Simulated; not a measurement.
# CsH6: what a guessed cell relaxes into

The task: take a trial cell of CsH6 to zero force and stress.

Computed with an electronic-structure code (DFT PBE, scalar-relativistic, plane waves, PAW, unless a step's input says otherwise).

1 further run of the same task is left out (it didn't finish).

## (1) The structure to begin with

Symmetry: I4/mmm, No. 139, tetragonal system. The conventional cell has a = 6.436 Å, b = 6.436 Å, c = 6.358 Å, α = 90.00°, β = 90.00°, γ = 90.00°. Cs (site symmetry 4/mmm) is surrounded by 6 H at 1.83 to 1.87 Å. H (site symmetry 4mm) is surrounded by 1 Cs at 1.83 Å. H (site symmetry m2m) is surrounded by 1 Cs at 1.87 Å.

Structure file:

```cif
data_structure
_symmetry_space_group_name_H-M 'I4/mmm'
_symmetry_Int_Tables_number 139
_cell_length_a 6.4365
_cell_length_b 6.4365
_cell_length_c 6.3584
_cell_angle_alpha 90.000
_cell_angle_beta 90.000
_cell_angle_gamma 90.000
_cell_volume 263.42
loop_
_atom_site_label
_atom_site_type_symbol
_atom_site_symmetry_multiplicity
_atom_site_Wyckoff_symbol
_atom_site_fract_x
_atom_site_fract_y
_atom_site_fract_z
_atom_site_occupancy
Cs1 Cs 2 a 0.00000 0.00000 0.00000 1
H1 H 4 e 0.00000 0.00000 0.71288 1
H2 H 8 i 0.00000 0.70988 0.00000 1
```

A structure generator made this guess: species swapped into a database cell of ReF6 (I4/mmm, No. 139), with Cs on the Re sites and H on the F sites. Lengths come from tabulated atomic sizes and are only a guess.

## (2) The guess as it stands, on a coarse mesh

The input, input.yaml:

```yaml
crystal:
  lattice:
    - [-3.21823507, 3.21823507, 3.17918928]
    - [3.21823507, -3.21823507, 3.17918928]
    - [3.21823507, 3.21823507, -3.17918928]
  atoms:
    - { symbol: Cs, position: [0.0, 0.0, 0.0] }
    - { symbol: H, position: [0.71287733, 0.71287733, 0.0] }
    - { symbol: H, position: [0.28712267, 0.28712267, 0.0] }
    - { symbol: H, position: [0.7098819, 0.0, 0.7098819] }
    - { symbol: H, position: [0.2901181, 0.0, 0.2901181] }
    - { symbol: H, position: [0.0, 0.7098819, 0.7098819] }
    - { symbol: H, position: [0.0, 0.2901181, 0.2901181] }
basis:
  ecutwfc: 420
kpoints:
  mp_grid: { grid: [4, 4, 4] }
hamiltonian:
  xc: pbe
scf:
  occupations: { method: gaussian, width: 0.1 }
  lower_state_search: "off"
output:
  forces: true
  stress: true
  eigenvalues: true
```

Started as:

```sh
dft run input.yaml --threads 1 --pin off --max-ram 2560MiB --backend cpu --events-out ev --progress --plain --runs-dir out
```

Log (excerpt; [...] marks lines left out):

```text
Warning: RAYON_NUM_THREADS=1 ignored (pool sized by the plan → 1); use --threads N
[...]
Pseudopotentials: kind: paw
Pseudopotential: Cs, paw, valence charge 9, recommended cutoff 420 eV (normal), Cs.paw
Pseudopotential: H, paw, valence charge 1, recommended cutoff 420 eV (normal), H.paw
Functional definition: PBE
[...]
Crystal: 7 atoms, lattice volume = 131.708 Å³
Basis set: ecut = 420 eV, 2587 PW (Γ), exchange–correlation on 80×80×80 points (8 copies of the dense FFT grid, shifted against one another)
Bands: 15, of which v1, the nominal top of the filled ones, is band 8 counted from 1 (7 counted from 0)
Symmetry: 16 space group operations
Space group: I4/mmm (ITA 139), of the structure as read, at distance tolerance 5.1e-5 Å
[...]
  atom   1  Cs    -0.00000000     0.00000000    -0.00000000
  atom   2  H     -0.00000000    -0.00000000    -1.66758565
  atom   3  H     -0.00000000     0.00000000     1.66758565
  atom   4  H      0.00000000    -1.69571878     0.00000000
  atom   5  H      0.00000000     1.69571878     0.00000000
  atom   6  H     -1.69571878     0.00000000     0.00000000
  atom   7  H      1.69571878     0.00000000    -0.00000000
[...]
--- Stress (GPa, compression-positive) ---
        5.147501       0.000000       0.000000
        0.000000       5.147501       0.000000
        0.000000       0.000000       5.434581
  P = ⅓ Tr σ = 5.2432 GPa (52.432 kbar)
--- Band table (eV; the first three rows and the last of 13) ---
  k-point 0: bands = ["-23.0910", "-10.9832", "-10.7355", "-10.7355", "-3.2462", "-3.0383", "-2.8980", "2.0072", "2.0072", "2.1689", "3.7487", "3.7487", "3.7557", "6.6454", "6.6454"]
[...]
```

Wall time 5 s (1 thread of Intel Xeon at 2.50GHz (Skylake/Cascade Lake), shared host); peak memory 0.38 GiB.

The probe gives pressure 5.2 GPa, largest force 1.70 eV/Å, gap on this mesh none (metal). A guess like this is first relaxed loosely on the coarse mesh.

(Continued in part 2 of 4.)
